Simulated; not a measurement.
# WH+ (singlet): from Hartree-Fock to the top rungs, def2-TZVPP

How much of the correlation energy of WH+ (singlet) does each wave-function method recover here?

Program: an electronic-structure code, Gaussian basis. Level of theory: def2-TZVPP, core rule «outside noble gas», up to 4 orbitals frozen. These are calculated values, not measurements.

To be run: UHF; CCSD(T) on RHF; CCSD(T) on UHF; CCSDT(Q) on RHF; CCSDT(Q) on UHF; CASSCF and MRCISD+Q, 6 electrons in 7 orbitals; CASSCF and NEVPT2, 6 electrons in 7 orbitals.

16 further runs of the same task are left out: 1 for a known fault of the program, 7 that didn't finish, 8 set aside as unsound or not needed.

### 1 The system

The geometry is a PBE0/def2-TZVP stationary point (not a proven minimum) of the parent state, kept for this charge and spin. No spin-orbit coupling is included. Elements past krypton take def2 core potentials.

2 atoms, charge 1, spin multiplicity 1.

Atoms are counted from 1 here; the program's logs count them from 0.

Bond lengths: W1–H2 1.684 Å.

As a file:

```xyz
2
HW
W     0.00000    0.00000    0.00000
H     0.00000    0.00000    1.68435
```


### 2 UHF

The input, in.yaml:

```yaml
crystal:
  periodic: [false, false, false]
  atoms:
    - {symbol: W, position_ang: [0.000000, 0.000000, 0.000000]}
    - {symbol: H, position_ang: [0.000000, 0.000000, 1.684351]}
basis:
  gaussian: {orbitals: def2-TZVPP}
total_charge: 1
magnetization: {spin_polarized: true, initial_magnetization: 0}
hamiltonian: {xc: hf}
output: {orbitals: {seedname: orbitals}}
```

Started as:

```
$ dft run in.yaml --threads 1 --pin off --events-out ev --progress --plain --max-ram 2393MiB
```

What it wrote:

```text
Functional definition: HF
  name "HF"
  cite "Fock, Z. Phys. 61, 126 (1930) doi:10.1007/BF01340294"
  parent pbe
  exchange = exact_x
  correlation = 0
581 factors; their error is unknown
mean field evaluation 1: about -1807.7617 eV, gradient 1.4e1 eV
mean field evaluation 2: about -1808.6776 eV, gradient 5.7e0 eV
mean field evaluation 4: about -1809.0560 eV, gradient 1.8e0 eV
mean field evaluation 8: about -1809.6676 eV, gradient 8.4e-1 eV
mean field evaluation 16: about -1809.9854 eV, gradient 5.4e-1 eV
mean field evaluation 32: about -1811.6664 eV, gradient 1.6e-2 eV
mean field evaluation 64: about -1812.0113 eV, gradient 7.0e-1 eV
mean field evaluation 96: about -1811.5491 eV, gradient 1.9e0 eV
mean field evaluation 128: about -1811.5955 eV, gradient 3.2e-1 eV
mean field evaluation 160: about -1811.8966 eV, gradient 2.5e-1 eV
mean field evaluation 192: about -1811.4740 eV, gradient 6.3e-1 eV
mean field evaluation 224: about -1811.3454 eV, gradient 4.8e0 eV
mean field evaluation 256: about -1810.6317 eV, gradient 2.9e-1 eV
mean field evaluation 288: about -1810.6373 eV, gradient 3.0e-1 eV
mean field evaluation 320: about -1811.8455 eV, gradient 5.6e-1 eV
mean field evaluation 352: about -1809.9217 eV, gradient 3.9e-2 eV
mean field evaluation 384: about -1811.5716 eV, gradient 7.0e-1 eV
mean field evaluation 416: about -1811.8799 eV, gradient 2.5e-4 eV
mean field evaluation 448: about -1811.8693 eV, gradient 7.7e-1 eV
mean field -1812.02175715 eV, -66.5905713428 hartree, gradient 4.1e-6 eV, S^2 1.989477; 19 other end points of the search recorded, 0 dependent functions left out
reference -1812.02175715 eV, -66.5905713428 hartree; 7, 7 occupied and 63, 63 virtual orbitals, 581 factors
Total energy: -1812.02175715 eV, -66.5905713428 hartree
```

Run time: 5.5 s. Hardware: 1 thread of Arm Neoverse V2, shared host.

From the report: ⟨S²⟩ of the determinant 1.989 (pure singlet: 0.00). The determinant is far from a pure spin state, so its energy mixes those of several spin states (harmless only where they are near-degenerate, as at dissociation).

The unrestricted solution breaks the spin symmetry, so the restricted determinant is unstable here.

### 3 CCSD(T) on RHF

in.yaml: that of step 2 with these lines changed.

```diff
@@ -8,4 +8,3 @@
 total_charge: 1
-magnetization: {spin_polarized: true, initial_magnetization: 0}
-hamiltonian: {xc: hf}
-output: {orbitals: {seedname: orbitals}}
+magnetization: {spin_polarized: false}
+correlation: {method: ccsd_t, electrons: outside_noble_gas}
```

Same command.

What it wrote, cut to the lines that bear on the results:

```text
Functional definition: HF
  name "HF"
  cite "Fock, Z. Phys. 61, 126 (1930) doi:10.1007/BF01340294"
  parent pbe
[...]
441 factors; integrals over basis functions are off by at most 1.3e-3 eV
[...]
mean field -1810.06962690 eV, -66.5188318795 hartree, gradient 5.8e-6 eV, S^2 0.000000; 18 other end points of the search recorded, 0 dependent functions left out; unrestricted orbitals would lower it
[...]
determinant -1810.06962690 eV, -66.5188318795 hartree, with singles and doubles -1813.67901552 eV, -66.6514744645 hartree
determinant -1810.02552944 eV, -66.5172113275 hartree, with singles and doubles -1813.73892246 eV, -66.6536760040 hartree
determinant -1809.81340928 eV, -66.5094160556 hartree, with singles and doubles -1813.61979847 eV, -66.6492982780 hartree
determinant -1809.81340928 eV, -66.5094160556 hartree, with singles and doubles -1813.61987373 eV, -66.6493010440 hartree
[...]
determinant -1809.81340928 eV, -66.5094160556 hartree, with singles and doubles -1813.58055317 eV, -66.6478560399 hartree
determinant -1809.48254498 eV, -66.4972570166 hartree, with singles and doubles -1813.43951839 eV, -66.6426731073 hartree
determinant -1809.48254498 eV, -66.4972570166 hartree, with singles and doubles -1813.56207986 eV, -66.6471771584 hartree
unrestricted determinant -1812.02178562 eV, -66.5905723891 hartree, S^2 1.9895
4 core orbitals not correlated: weight in the atoms' cores, before any rotation towards them, 0.999 or more for the frozen orbitals, at most 0.000 for the correlated occupied ones
reference -1809.48254498 eV, -66.4972570166 hartree; 3, 3 occupied and 63, 63 virtual orbitals, 441 factors
second order -3.18267303 eV of doubles, -0.00000000 eV of singles
cycle   1  -4.07953412 eV  change    7.6e-7 eV  update   8.1e-6
[...]
cycle   9  -4.07948621 eV  change    2.0e-6 eV  update   1.0e-6
perturbative correction -0.55088338 eV, -0.0202445909 hartree
Total energy: -1814.11291457 eV, -66.6674199607 hartree
```

It took 25 s on 1 thread of Arm Neoverse V2, shared host.

From the report: correlation -4.6304 eV; T1 0.026; largest double amplitude 0.31.

### 4 CCSD(T) on UHF

in.yaml: that of step 3 with these lines changed.

```diff
@@ -8,3 +8,3 @@
 total_charge: 1
-magnetization: {spin_polarized: false}
+magnetization: {spin_polarized: true, initial_magnetization: 0}
 correlation: {method: ccsd_t, electrons: outside_noble_gas}
```

Same command.

What it wrote, cut to the lines that bear on the results:

```text
Functional definition: HF
  name "HF"
  cite "Fock, Z. Phys. 61, 126 (1930) doi:10.1007/BF01340294"
  parent pbe
[...]
441 factors; integrals over basis functions are off by at most 1.3e-3 eV
[...]
mean field -1812.02178571 eV, -66.5905723924 hartree, gradient 4.5e-7 eV, S^2 1.989477; 68 other end points of the search recorded, 0 dependent functions left out
determinant -1812.02178571 eV, -66.5905723924 hartree, with singles and doubles -1815.35327981 eV, -66.7130025423 hartree
determinant -1811.92019978 eV, -66.5868391784 hartree, with singles and doubles -1815.30220938 eV, -66.7111257388 hartree
determinant -1811.91187829 eV, -66.5865333693 hartree, with singles and doubles -1815.29988254 eV, -66.7110402289 hartree
determinant -1811.85155090 eV, -66.5843163787 hartree, with singles and doubles -1815.27056390 eV, -66.7099627887 hartree
[...]
determinant -1810.06962690 eV, -66.5188318794 hartree, with singles and doubles -1813.60264971 eV, -66.6486680729 hartree
determinant -1809.95523446 eV, -66.5146280346 hartree, with singles and doubles -1814.19083044 eV, -66.6702833159 hartree
determinant -1809.95299419 eV, -66.5145457062 hartree, with singles and doubles -1814.05374424 eV, -66.6652454910 hartree
4 core orbitals not correlated: weight in the atoms' cores, before any rotation towards them, 0.999 or more for the frozen orbitals, at most 0.000 for the correlated occupied ones
reference -1812.02178571 eV, -66.5905723924 hartree; 3, 3 occupied and 63, 63 virtual orbitals, 441 factors
second order -2.63298585 eV of doubles, -0.00000000 eV of singles
cycle   1  -3.43160703 eV  change   -2.1e-6 eV  update   6.5e-6
[...]
cycle   6  -3.43163320 eV  change   -3.4e-6 eV  update   2.8e-6
perturbative correction -0.39886829 eV, -0.0146581392 hartree
WARN: the results are in doubt because among natural orbitals the method converges to other amplitudes
Total energy: -1815.85228720 eV, -66.7313407256 hartree
In doubt: among natural orbitals the method converges to other amplitudes
```

Wall time 61 s (1 thread of Arm Neoverse V2, shared host); peak memory 0.25 GiB.

From the report: ⟨S²⟩ of the determinant 1.989 (pure singlet: 0.00); correlation -3.8305 eV; T1 0.038; largest double amplitude 0.28. The determinant is far from a pure spin state, so its energy mixes those of several spin states (harmless only where they are near-degenerate, as at dissociation). The program marks this result as in doubt; its last lines say why.

### 5 CCSDT(Q) on RHF

in.yaml: that of step 4 with these lines changed.

```diff
@@ -8,3 +8,3 @@
 total_charge: 1
-magnetization: {spin_polarized: true, initial_magnetization: 0}
-correlation: {method: ccsd_t, electrons: outside_noble_gas}
+magnetization: {spin_polarized: false}
+correlation: {method: ccsdt_q, electrons: outside_noble_gas}
```

Same command.

What it wrote, cut to the lines that bear on the results:

```text
Functional definition: HF
  name "HF"
  cite "Fock, Z. Phys. 61, 126 (1930) doi:10.1007/BF01340294"
  parent pbe
[...]
828 factors; integrals over basis functions are off by at most 2.3e-7 eV
[...]
mean field -1810.06962909 eV, -66.5188319598 hartree, gradient 5.8e-6 eV, S^2 0.000000; 19 other end points of the search recorded, 0 dependent functions left out; unrestricted orbitals would lower it
[...]
determinant -1810.06962909 eV, -66.5188319598 hartree, with singles and doubles -1813.67849739 eV, -66.6514554237 hartree
determinant -1810.02553189 eV, -66.5172114175 hartree, with singles and doubles -1813.73900343 eV, -66.6536789797 hartree
determinant -1809.81341342 eV, -66.5094162074 hartree, with singles and doubles -1813.61931381 eV, -66.6492804671 hartree
determinant -1809.55945581 eV, -66.5000834374 hartree, with singles and doubles -1813.68547191 eV, -66.6517117327 hartree
[...]
determinant -1807.97772655 eV, -66.4419559593 hartree, with singles and doubles -1812.74508874 eV, -66.6171532883 hartree
determinant -1807.95122661 eV, -66.4409821047 hartree, with singles and doubles -1812.24455021 eV, -66.5987588368 hartree
determinant -1809.55945581 eV, -66.5000834374 hartree, with no singles and doubles
[...]
unrestricted determinant -1812.02179045 eV, -66.5905725667 hartree, S^2 1.9895
4 core orbitals not correlated: weight in the atoms' cores, before any rotation towards them, 0.999 or more for the frozen orbitals, at most 0.000 for the correlated occupied ones
reference -1809.48254714 eV, -66.4972570962 hartree; 3, 3 occupied and 63, 63 virtual orbitals, 828 factors
second order -3.18268344 eV of doubles, -0.00000000 eV of singles
cycle   1  -3.47946923 eV  change   -3.0e-1 eV  update   8.3e-2
[...]
cycle  10  -5.09312705 eV  change    2.4e-9 eV  update   1.4e-7
perturbative correction 0.06952141 eV, 0.0025548649 hartree
WARN: these amplitudes may be one of several solutions (largest doubles amplitude 0.84, level shift 0.00 eV)
Total energy: -1814.50615278 eV, -66.6818711982 hartree
```

Wall time 71 s (1 thread of Arm Neoverse V2, shared host); peak memory 0.48 GiB.

From the report: correlation -5.0236 eV; T1 0.032; largest double amplitude 0.84. The report flags that the cluster equations may have other roots.

### 6 CCSDT(Q) on UHF

in.yaml: that of step 5 with these lines changed.

```diff
@@ -8,3 +8,3 @@
 total_charge: 1
-magnetization: {spin_polarized: false}
+magnetization: {spin_polarized: true, initial_magnetization: 0}
 correlation: {method: ccsdt_q, electrons: outside_noble_gas}
```

Launched as before.

What it wrote, cut to the lines that bear on the results:

```text
Functional definition: HF
  name "HF"
  cite "Fock, Z. Phys. 61, 126 (1930) doi:10.1007/BF01340294"
  parent pbe
[...]
828 factors; integrals over basis functions are off by at most 2.3e-7 eV
[...]
mean field -1812.02179045 eV, -66.5905725667 hartree, gradient 1.4e-6 eV, S^2 1.989477; 65 other end points of the search recorded, 0 dependent functions left out
determinant -1812.02179045 eV, -66.5905725667 hartree, with singles and doubles -1815.35835159 eV, -66.7131889267 hartree
determinant -1811.92020445 eV, -66.5868393500 hartree, with singles and doubles -1815.30027682 eV, -66.7110547182 hartree
determinant -1811.91188294 eV, -66.5865335401 hartree, with singles and doubles -1815.29826055 eV, -66.7109806219 hartree
determinant -1811.85155557 eV, -66.5843165502 hartree, with singles and doubles -1815.27062801 eV, -66.7099651448 hartree
[...]
determinant -1810.06962909 eV, -66.5188319597 hartree, with singles and doubles -1813.60264761 eV, -66.6486679957 hartree
determinant -1809.95523854 eV, -66.5146281846 hartree, with singles and doubles -1814.19084020 eV, -66.6702836747 hartree
determinant -1809.95299817 eV, -66.5145458526 hartree, with singles and doubles -1814.05374172 eV, -66.6652453985 hartree
4 core orbitals not correlated: weight in the atoms' cores, before any rotation towards them, 0.999 or more for the frozen orbitals, at most 0.000 for the correlated occupied ones
reference -1812.02179045 eV, -66.5905725667 hartree; 3, 3 occupied and 63, 63 virtual orbitals, 828 factors
second order -2.63298945 eV of doubles, -0.00000000 eV of singles
cycle   1  -2.91485178 eV  change   -2.8e-1 eV  update   6.9e-2
[...]
cycle  44  -4.38435160 eV  change    4.6e-7 eV  update   3.9e-7
perturbative correction 0.12128291 eV, 0.0044570648 hartree
WARN: the results are in doubt because among natural orbitals the method converges to other amplitudes
Total energy: -1816.28485914 eV, -66.7472374514 hartree
In doubt: among natural orbitals the method converges to other amplitudes
```

It took 2.7 min on 1 thread of Arm Neoverse V2, shared host; peak memory 0.61 GiB.

From the report: ⟨S²⟩ of the determinant 1.989 (pure singlet: 0.00); correlation -4.2631 eV; T1 0.066; largest double amplitude 0.87. The determinant is far from a pure spin state, so its energy mixes those of several spin states (harmless only where they are near-degenerate, as at dissociation). Mind the lines of doubt at the end of the log.

### 7 CASSCF and MRCISD+Q, 6 electrons in 7 orbitals

The input, in.yaml:

```yaml
crystal:
  periodic: [false, false, false]
  atoms:
    - {symbol: W, position_ang: [0.000000, 0.000000, 0.000000]}
    - {symbol: H, position_ang: [0.000000, 0.000000, 1.684351]}
basis:
  gaussian: {orbitals: def2-TZVPP}
total_charge: 1
correlation: {method: fic_mrcisd_q, electrons: outside_noble_gas, active_space: {window: {electrons: 6, orbitals: 7}, shells: [{species: H, l: s, shell: 1}, {species: W, l: s, shell: 6}, {species: W, l: d, shell: 5}]}}
```

The command is unchanged.

What it wrote, cut to the lines that bear on the results:

```text
Functional definition: HF
  name "HF"
  cite "Fock, Z. Phys. 61, 126 (1930) doi:10.1007/BF01340294"
  parent pbe
[...]
828 factors; integrals over basis functions are off by at most 2.3e-7 eV
[...]
mean field -1810.06962909 eV, -66.5188319598 hartree, gradient 5.8e-6 eV, S^2 0.000000; 14 other end points of the search recorded, 0 dependent functions left out; unrestricted orbitals would lower it
reference -1810.06962909 eV, -66.5188319598 hartree; 7, 7 occupied and 63, 63 virtual orbitals, 828 factors
state -1812.01789140 eV, -66.5904292790 hartree
contracted CI cycle   1: correlation 0.00000000 eV, 0.0000000000 hartree, residual 1.37e1 eV
contracted CI cycle   2: correlation -2.40262740 eV, -0.0882949284 hartree, residual 2.34e0 eV
contracted CI cycle   3: correlation -2.48615116 eV, -0.0913643700 hartree, residual 6.69e-1 eV
contracted CI cycle   4: correlation -2.49495098 eV, -0.0916877573 hartree, residual 2.50e-1 eV
contracted CI cycle   5: correlation -2.49604293 eV, -0.0917278859 hartree, residual 8.99e-2 eV
contracted CI cycle   6: correlation -2.49618834 eV, -0.0917332296 hartree, residual 3.16e-2 eV
contracted CI cycle   7: correlation -2.49620405 eV, -0.0917338067 hartree, residual 1.04e-2 eV
contracted CI cycle   8: correlation -2.49620596 eV, -0.0917338772 hartree, residual 3.84e-3 eV
contracted CI cycle   9: correlation -2.49620620 eV, -0.0917338859 hartree, residual 1.41e-3 eV
contracted CI cycle  10: correlation -2.49620623 eV, -0.0917338869 hartree, residual 4.68e-4 eV
state -1812.01789140 eV, -66.5904292790 hartree; corrected -1814.63354531 eV, -66.6865527873 hartree
Total energy: -1814.63354531 eV, -66.6865527873 hartree
Checks for a lower state left out: starts, orbital_swaps
```

It took 4.4 s on 1 thread of Arm Neoverse V2, shared host.

From the report: 325 determinants; active occupations 1.95, 1.00, 1.00, 0.99, 0.90, 0.12, 0.05.

### 8 CASSCF and NEVPT2, 6 electrons in 7 orbitals

The input, in.yaml:

```yaml
crystal:
  periodic: [false, false, false]
  atoms:
    - {symbol: W, position_ang: [0.000000, 0.000000, 0.000000]}
    - {symbol: H, position_ang: [0.000000, 0.000000, 1.684351]}
basis:
  gaussian: {orbitals: def2-TZVPP}
total_charge: 1
correlation: {method: sc_nevpt2, electrons: outside_noble_gas, active_space: {window: {electrons: 6, orbitals: 7}, shells: [{species: H, l: s, shell: 1}, {species: W, l: s, shell: 6}, {species: W, l: d, shell: 5}]}}
```

Same command.

What it wrote, cut to the lines that bear on the results:

```text
Functional definition: HF
  name "HF"
  cite "Fock, Z. Phys. 61, 126 (1930) doi:10.1007/BF01340294"
  parent pbe
[...]
828 factors; integrals over basis functions are off by at most 2.3e-7 eV
[...]
mean field -1810.06962909 eV, -66.5188319598 hartree, gradient 5.8e-6 eV, S^2 0.000000; 14 other end points of the search recorded, 0 dependent functions left out; unrestricted orbitals would lower it
reference -1810.06962909 eV, -66.5188319598 hartree; 7, 7 occupied and 63, 63 virtual orbitals, 828 factors
state -1812.01789140 eV, -66.5904292790 hartree
state -1812.01789140 eV, -66.5904292790 hartree; corrected -1814.02047051 eV, -66.6640227039 hartree
Total energy: -1814.02047051 eV, -66.6640227039 hartree
Checks for a lower state left out: starts, orbital_swaps
```

Run time: 3.4 s. Hardware: 1 thread of Arm Neoverse V2, shared host.

From the report: 325 determinants; active occupations 1.95, 1.00, 1.00, 0.99, 0.90, 0.12, 0.05.

### 9 Natural occupations

Natural occupations of the CASSCF valence state about the gap (report; correlated orbitals 1 to 7): 1.954, 0.998, 0.998, 0.988, 0.900, 0.116, 0.047. The count of effectively unpaired electrons, Σ n²(2 − n)², is 4.04; a single determinant of this spin has 0.

### 10 Misses and costs

No level here is safe as a reference; RCCSDT(Q) serves as a yardstick only. Rows without a time come out of other runs: HF, MP2 and CCSD of CCSD(T), CCSDT of CCSDT(Q), CASSCF and MRCISD of the multireference runs.

```tsv
method	energy from the lowest RHF (kcal/mol)	from RCCSDT(Q) (kcal/mol)	time
UHF	-45.02	+57.29	
RMP2	-59.86	+42.45	
UMP2	-105.74	-3.43	
RCCSD	-80.54	+21.77	
UCCSD	-124.15	-21.84	
RCCSD(T)	-93.24	+9.07	25 s
UCCSD(T)	-133.35	-31.04	61 s
RCCSDT	-103.91	-1.60	
UCCSDT	-146.12	-43.81	
RCCSDT(Q)	-102.31	0	71 s
UCCSDT(Q)	-143.33	-41.02	2.7 min
CASSCF valence	-44.93	+57.38	
NEVPT2 valence	-91.11	+11.20	3.4 s
MRCISD valence	-102.49	-0.18	
MRCISD+Q valence	-105.25	-2.94	4.4 s
```

Among the levels timed on like hardware and quicker than the yardstick, those that no quicker one beats, quickest first: NEVPT2 valence (3.4 s, +11.20 kcal/mol); MRCISD+Q valence (4.4 s, -2.94 kcal/mol).

Left out of the table: RHF (another determinant or state than the rows shown).

The program flags UCCSD(T), RCCSDT(Q), UCCSDT(Q) as in doubt (see the logs), so the zero of the table is itself unsure.

### 11 Summary of results

| quantity | value |
| --- | --- |
| RCCSDT(Q) below the RHF energy | -4.4365 eV |
| RMP2 from RCCSDT(Q) | +42.45 kcal/mol |
| UMP2 from RCCSDT(Q) | -3.43 kcal/mol |
| RCCSD from RCCSDT(Q) | +21.77 kcal/mol |
| RCCSD(T) from RCCSDT(Q) | +9.07 kcal/mol |
| UCCSD(T) from RCCSDT(Q) | -31.04 kcal/mol |
| UCCSDT(Q) from RCCSDT(Q) | -41.02 kcal/mol |
| NEVPT2 valence from RCCSDT(Q) | +11.20 kcal/mol |
| MRCISD+Q valence from RCCSDT(Q) | -2.94 kcal/mol |
| T1 diagnostic | 0.026 |
| effectively unpaired electrons | 4.04 |

RCCSD(T) misses by +9.07 kcal/mol, 8.9 % of the correlation energy. CCSD(T) misses by +9.07 kcal/mol on the restricted determinant and by -31.04 kcal/mol on the unrestricted one; the two need not hold the same state or core. The occupations show strong static correlation (4.0 unpaired electrons where one determinant has 0). Coupled cluster took another determinant than the lowest Hartree-Fock one. Warnings: restricted reference is unstable; spin contamination; coupled cluster took another determinant than the lowest; large T1 diagnostic.
